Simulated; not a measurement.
# BeBH (singlet): from Hartree-Fock to the top rungs at a displaced geometry (v2), cc-pVTZ

Aim: climb from Hartree-Fock through coupled cluster for BeBH (singlet) at one geometry and basis, and see what each rung misses.

The runs use an electronic-structure code, Gaussian basis; cc-pVTZ, core rule «outside noble gas», up to 2 orbitals frozen.

Plan: UHF; CCSD(T) on RHF; CCSD(T) on UHF; BCCD(T) on RHF; CCSDT(Q) on RHF.

28 further runs of the same task are left out: 10 for a known fault of the program, 9 that didn't finish, 9 set aside as unsound or not needed.

## (1) The geometry

The geometry is a PBE0/def2-TZVP stationary point (not a proven minimum) with its atoms shifted at random (size 0.100 Å).

3 atoms, charge 0, spin multiplicity 1.

Atoms are counted from 1 here; the program's logs count them from 0.

Bond lengths: B1–Be2 2.038 Å, Be2–H3 1.355 Å. Angles: B1–Be2–H3 172.0°.

In the tables R marks a restricted determinant and U an unrestricted one; energies count from the table's Hartree-Fock row.

## (2) UHF

Input file in.yaml:

```yaml
crystal:
  periodic: [false, false, false]
  atoms:
    - {symbol: B, position_ang: [0.084376, 0.005225, 1.804823]}
    - {symbol: Be, position_ang: [-0.080498, 0.013599, -0.225982]}
    - {symbol: H, position_ang: [-0.003878, -0.018825, -1.578841]}
basis:
  gaussian: {orbitals: cc-pVTZ}
magnetization: {spin_polarized: true, initial_magnetization: 0}
hamiltonian: {xc: hf}
output: {orbitals: {seedname: orbitals}}
```

The run is started by

```
dft run in.yaml --threads 1 --pin off --events-out ev --progress --plain --max-ram 2393MiB
```

The program printed:

```text
Functional definition: HF
  name "HF"
  cite "Fock, Z. Phys. 61, 126 (1930) doi:10.1007/BF01340294"
  parent pbe
  exchange = exact_x
  correlation = 0
507 factors; their error is unknown
mean field evaluation 1: about -1080.0677 eV, gradient 7.5e0 eV
mean field evaluation 2: about -1080.9689 eV, gradient 2.7e0 eV
mean field evaluation 4: about -1081.1186 eV, gradient 1.9e-1 eV
mean field evaluation 8: about -1081.1152 eV, gradient 2.5e-4 eV
mean field evaluation 16: about -1081.2655 eV, gradient 1.0e0 eV
mean field evaluation 32: about -1081.6586 eV, gradient 7.9e-4 eV
mean field evaluation 64: about -1081.1152 eV, gradient 3.4e-5 eV
mean field evaluation 96: about -1081.6582 eV, gradient 8.8e-2 eV
mean field evaluation 128: about -1080.7042 eV, gradient 4.5e0 eV
mean field evaluation 160: about -1081.5998 eV, gradient 8.8e-1 eV
mean field evaluation 192: about -1081.1152 eV, gradient 7.0e-3 eV
mean field -1081.65869187 eV, -39.7502237516 hartree, gradient 9.1e-6 eV, S^2 0.848901; 9 other end points of the search recorded, 0 dependent functions left out
reference -1081.65869187 eV, -39.7502237516 hartree; 5, 5 occupied and 69, 69 virtual orbitals, 507 factors
Total energy: -1081.65869187 eV, -39.7502237516 hartree
```

It took 9 s on 1 thread of AMD EPYC, shared host.

From the report: ⟨S²⟩ of the determinant 0.849 (pure singlet: 0.00). The determinant is far from a pure spin state, so its energy mixes those of several spin states (harmless only where they are near-degenerate, as at dissociation).

The unrestricted solution breaks the spin symmetry, so the restricted determinant is unstable here.

## (3) CCSD(T) on RHF

Changes to in.yaml since step 2:

```diff
@@ -8,4 +8,3 @@
   gaussian: {orbitals: cc-pVTZ}
-magnetization: {spin_polarized: true, initial_magnetization: 0}
-hamiltonian: {xc: hf}
-output: {orbitals: {seedname: orbitals}}
+magnetization: {spin_polarized: false}
+correlation: {method: ccsd_t, electrons: outside_noble_gas}
```

Launched as before.

The program printed, cut to the lines that bear on the results:

```text
Functional definition: HF
  name "HF"
  cite "Fock, Z. Phys. 61, 126 (1930) doi:10.1007/BF01340294"
  parent pbe
[...]
433 factors; integrals over basis functions are off by at most 1.1e-3 eV
[...]
mean field -1081.11517485 eV, -39.7302498695 hartree, gradient 4.9e-6 eV, S^2 0.000000; 8 other end points of the search recorded, 0 dependent functions left out; unrestricted orbitals would lower it
determinant -1081.11517485 eV, -39.7302498695 hartree, with singles and doubles -1085.11834903 eV, -39.8773638071 hartree
determinant -1078.42203064 eV, -39.6312786452 hartree, with singles and doubles -1082.50180309 eV, -39.7812075174 hartree
determinant -1078.41751580 eV, -39.6311127281 hartree, with singles and doubles -1082.49662208 eV, -39.7810171189 hartree
2 core orbitals not correlated: weight in the atoms' cores, before any rotation towards them, 1.000 or more for the frozen orbitals, at most 0.000 for the correlated occupied ones
reference -1081.11517485 eV, -39.7302498695 hartree; 3, 3 occupied and 69, 69 virtual orbitals, 433 factors
second order -2.92306627 eV of doubles, -0.00000000 eV of singles
cycle   1  -3.84481866 eV  change   -1.8e-1 eV  update   2.6e-2
[...]
cycle  13  -3.86190109 eV  change   -1.1e-6 eV  update   6.0e-6
perturbative correction -0.10411849 eV, -0.0038262839 hartree
Total energy: -1085.08119443 eV, -39.8759984008 hartree
```

Wall time 5.5 s (1 thread of AMD EPYC, shared host).

From the report: correlation -3.9660 eV; T1 0.014; largest double amplitude 0.08.

## (4) CCSD(T) on UHF

Changes to in.yaml since step 3:

```diff
@@ -8,3 +8,3 @@
   gaussian: {orbitals: cc-pVTZ}
-magnetization: {spin_polarized: false}
+magnetization: {spin_polarized: true, initial_magnetization: 0}
 correlation: {method: ccsd_t, electrons: outside_noble_gas}
```

The command is unchanged.

The program printed, cut to the lines that bear on the results:

```text
Functional definition: HF
  name "HF"
  cite "Fock, Z. Phys. 61, 126 (1930) doi:10.1007/BF01340294"
  parent pbe
[...]
433 factors; integrals over basis functions are off by at most 1.1e-3 eV
[...]
mean field -1081.65870170 eV, -39.7502241130 hartree, gradient 1.8e-10 eV, S^2 0.848900; 27 other end points of the search recorded, 0 dependent functions left out
determinant -1081.65870170 eV, -39.7502241130 hartree, with singles and doubles -1085.04278175 eV, -39.8745867608 hartree
determinant -1081.65839945 eV, -39.7502130055 hartree, with singles and doubles -1085.04230961 eV, -39.8745694101 hartree
determinant -1081.20890801 eV, -39.7336944995 hartree, with singles and doubles -1084.61924293 eV, -39.8590219962 hartree
determinant -1081.20631800 eV, -39.7335993186 hartree, with singles and doubles -1084.61795795 eV, -39.8589747741 hartree
[...]
determinant -1081.20890801 eV, -39.7336944995 hartree, with singles and doubles -1084.53843264 eV, -39.8560522731 hartree
determinant -1081.20631800 eV, -39.7335993186 hartree, with singles and doubles -1084.53648474 eV, -39.8559806891 hartree
determinant -1081.11517485 eV, -39.7302498695 hartree, with singles and doubles -1085.10841944 eV, -39.8769989016 hartree
determinant -1078.42203063 eV, -39.6312786450 hartree, with singles and doubles -1082.49115384 eV, -39.7808161648 hartree
2 core orbitals not correlated: weight in the atoms' cores, before any rotation towards them, 1.000 or more for the frozen orbitals, at most 0.000 for the correlated occupied ones
reference -1081.65870170 eV, -39.7502241130 hartree; 3, 3 occupied and 69, 69 virtual orbitals, 433 factors
second order -2.42837333 eV of doubles, -0.00000000 eV of singles
cycle   1  -3.31939178 eV  change   -1.5e-6 eV  update   3.6e-6
[...]
cycle   5  -3.31939918 eV  change   -1.0e-6 eV  update   1.9e-6
perturbative correction -0.09391425 eV, -0.0034512849 hartree
Total energy: -1085.07201513 eV, -39.8756610680 hartree
```

It took 83 s on 1 thread of AMD EPYC, shared host; peak memory 0.28 GiB.

From the report: ⟨S²⟩ of the determinant 0.849 (pure singlet: 0.00); correlation -3.4133 eV; T1 0.110; largest double amplitude 0.07. The determinant is far from a pure spin state, so its energy mixes those of several spin states (harmless only where they are near-degenerate, as at dissociation).

## (5) BCCD(T) on RHF

Changes to in.yaml since step 4:

```diff
@@ -8,3 +8,3 @@
   gaussian: {orbitals: cc-pVTZ}
-magnetization: {spin_polarized: true, initial_magnetization: 0}
-correlation: {method: ccsd_t, electrons: outside_noble_gas}
+magnetization: {spin_polarized: false}
+correlation: {method: bccd_t, electrons: outside_noble_gas}
```

Launched as before.

The program printed, cut to the lines that bear on the results:

```text
Functional definition: HF
  name "HF"
  cite "Fock, Z. Phys. 61, 126 (1930) doi:10.1007/BF01340294"
  parent pbe
[...]
433 factors; integrals over basis functions are off by at most 1.1e-3 eV
[...]
mean field -1081.11517485 eV, -39.7302498695 hartree, gradient 4.9e-6 eV, S^2 0.000000; 8 other end points of the search recorded, 0 dependent functions left out; unrestricted orbitals would lower it
determinant -1081.11517485 eV, -39.7302498695 hartree, with singles and doubles -1085.11834903 eV, -39.8773638071 hartree
determinant -1078.42203064 eV, -39.6312786452 hartree, with singles and doubles -1082.50180309 eV, -39.7812075174 hartree
determinant -1078.41751580 eV, -39.6311127281 hartree, with singles and doubles -1082.49662208 eV, -39.7810171189 hartree
2 core orbitals not correlated: weight in the atoms' cores, before any rotation towards them, 1.000 or more for the frozen orbitals, at most 0.000 for the correlated occupied ones
reference -1081.11517485 eV, -39.7302498695 hartree; 3, 3 occupied and 69, 69 virtual orbitals, 433 factors
second order -2.92306627 eV of doubles, -0.00000000 eV of singles
cycle   1  -3.84518252 eV  change   -1.8e-1 eV  update   2.6e-2
[...]
cycle  11  -3.86089267 eV  change    1.2e-6 eV  update   5.5e-6
perturbative correction -0.10543512 eV, -0.0038746693 hartree
Total energy: -1085.08150264 eV, -39.8760097274 hartree
```

Run time: 7.5 s. Hardware: 1 thread of AMD EPYC, shared host.

From the report: correlation -3.9663 eV; largest double amplitude 0.08.

## (6) CCSDT(Q) on RHF

Changes to in.yaml since step 5:

```diff
@@ -9,2 +9,2 @@
 magnetization: {spin_polarized: false}
-correlation: {method: bccd_t, electrons: outside_noble_gas}
+correlation: {method: ccsdt_q, electrons: outside_noble_gas}
```

Same command.

The program printed, cut to the lines that bear on the results:

```text
Functional definition: HF
  name "HF"
  cite "Fock, Z. Phys. 61, 126 (1930) doi:10.1007/BF01340294"
  parent pbe
[...]
841 factors; integrals over basis functions are off by at most 1.7e-7 eV
[...]
mean field -1081.11517590 eV, -39.7302499081 hartree, gradient 8.3e-6 eV, S^2 0.000000; 8 other end points of the search recorded, 0 dependent functions left out; unrestricted orbitals would lower it
determinant -1081.11517590 eV, -39.7302499081 hartree, with singles and doubles -1085.11836074 eV, -39.8773642376 hartree
determinant -1078.42203108 eV, -39.6312786616 hartree, with singles and doubles -1082.50182749 eV, -39.7812084143 hartree
determinant -1078.41751622 eV, -39.6311127434 hartree, with singles and doubles -1082.49663425 eV, -39.7810175661 hartree
2 core orbitals not correlated: weight in the atoms' cores, before any rotation towards them, 1.000 or more for the frozen orbitals, at most 0.000 for the correlated occupied ones
reference -1081.11517590 eV, -39.7302499081 hartree; 3, 3 occupied and 69, 69 virtual orbitals, 841 factors
second order -2.92308231 eV of doubles, -0.00000000 eV of singles
cycle   1  -3.49179137 eV  change   -5.7e-1 eV  update   7.8e-2
[...]
cycle  21  -3.99007344 eV  change    3.0e-7 eV  update   6.7e-7
perturbative correction -0.00751876 eV, -0.0002763094 hartree
Total energy: -1085.11276810 eV, -39.8771587120 hartree
```

Wall time 53 s (1 thread of AMD EPYC, shared host); peak memory 0.36 GiB.

From the report: correlation -3.9976 eV; T1 0.015; largest double amplitude 0.10.

## (7) All levels against the top one

No level here is safe as a reference; RCCSDT(Q) serves as a yardstick only. Rows without a time come out of other runs: HF, MP2 and CCSD of CCSD(T), CCSDT of CCSDT(Q).

| method | energy from the lowest RHF (meV) | from RCCSDT(Q) (meV) | time |
| --- | --- | --- | --- |
| RHF | 0.0 | +3997.6 |  |
| UHF | -543.5 | +3454.1 |  |
| RMP2 | -2923.1 | +1074.5 |  |
| UMP2 | -2971.9 | +1025.7 |  |
| RCCSD | -3861.9 | +135.7 |  |
| UCCSD | -3862.9 | +134.7 |  |
| RCCSD(T) | -3966.0 | +31.6 | 5.5 s |
| UCCSD(T) | -3956.8 | +40.8 | 83 s |
| BCCD(T) | -3966.3 | +31.3 | 7.5 s |
| RCCSDT | -3990.1 | +7.5 |  |
| RCCSDT(Q) | -3997.6 | 0 | 53 s |

## (8) What came out

| quantity | value |
| --- | --- |
| RCCSDT(Q) below the RHF energy | -3.9976 eV |
| RMP2 from RCCSDT(Q) | +1074.5 meV |
| UMP2 from RCCSDT(Q) | +1025.7 meV |
| RCCSD from RCCSDT(Q) | +135.7 meV |
| RCCSD(T) from RCCSDT(Q) | +31.6 meV |
| UCCSD(T) from RCCSDT(Q) | +40.8 meV |
| T1 diagnostic | 0.014 |

RCCSD(T) lands +31.6 meV from the yardstick (0.8 % of the correlation energy). Warnings: restricted reference is unstable; spin contamination.
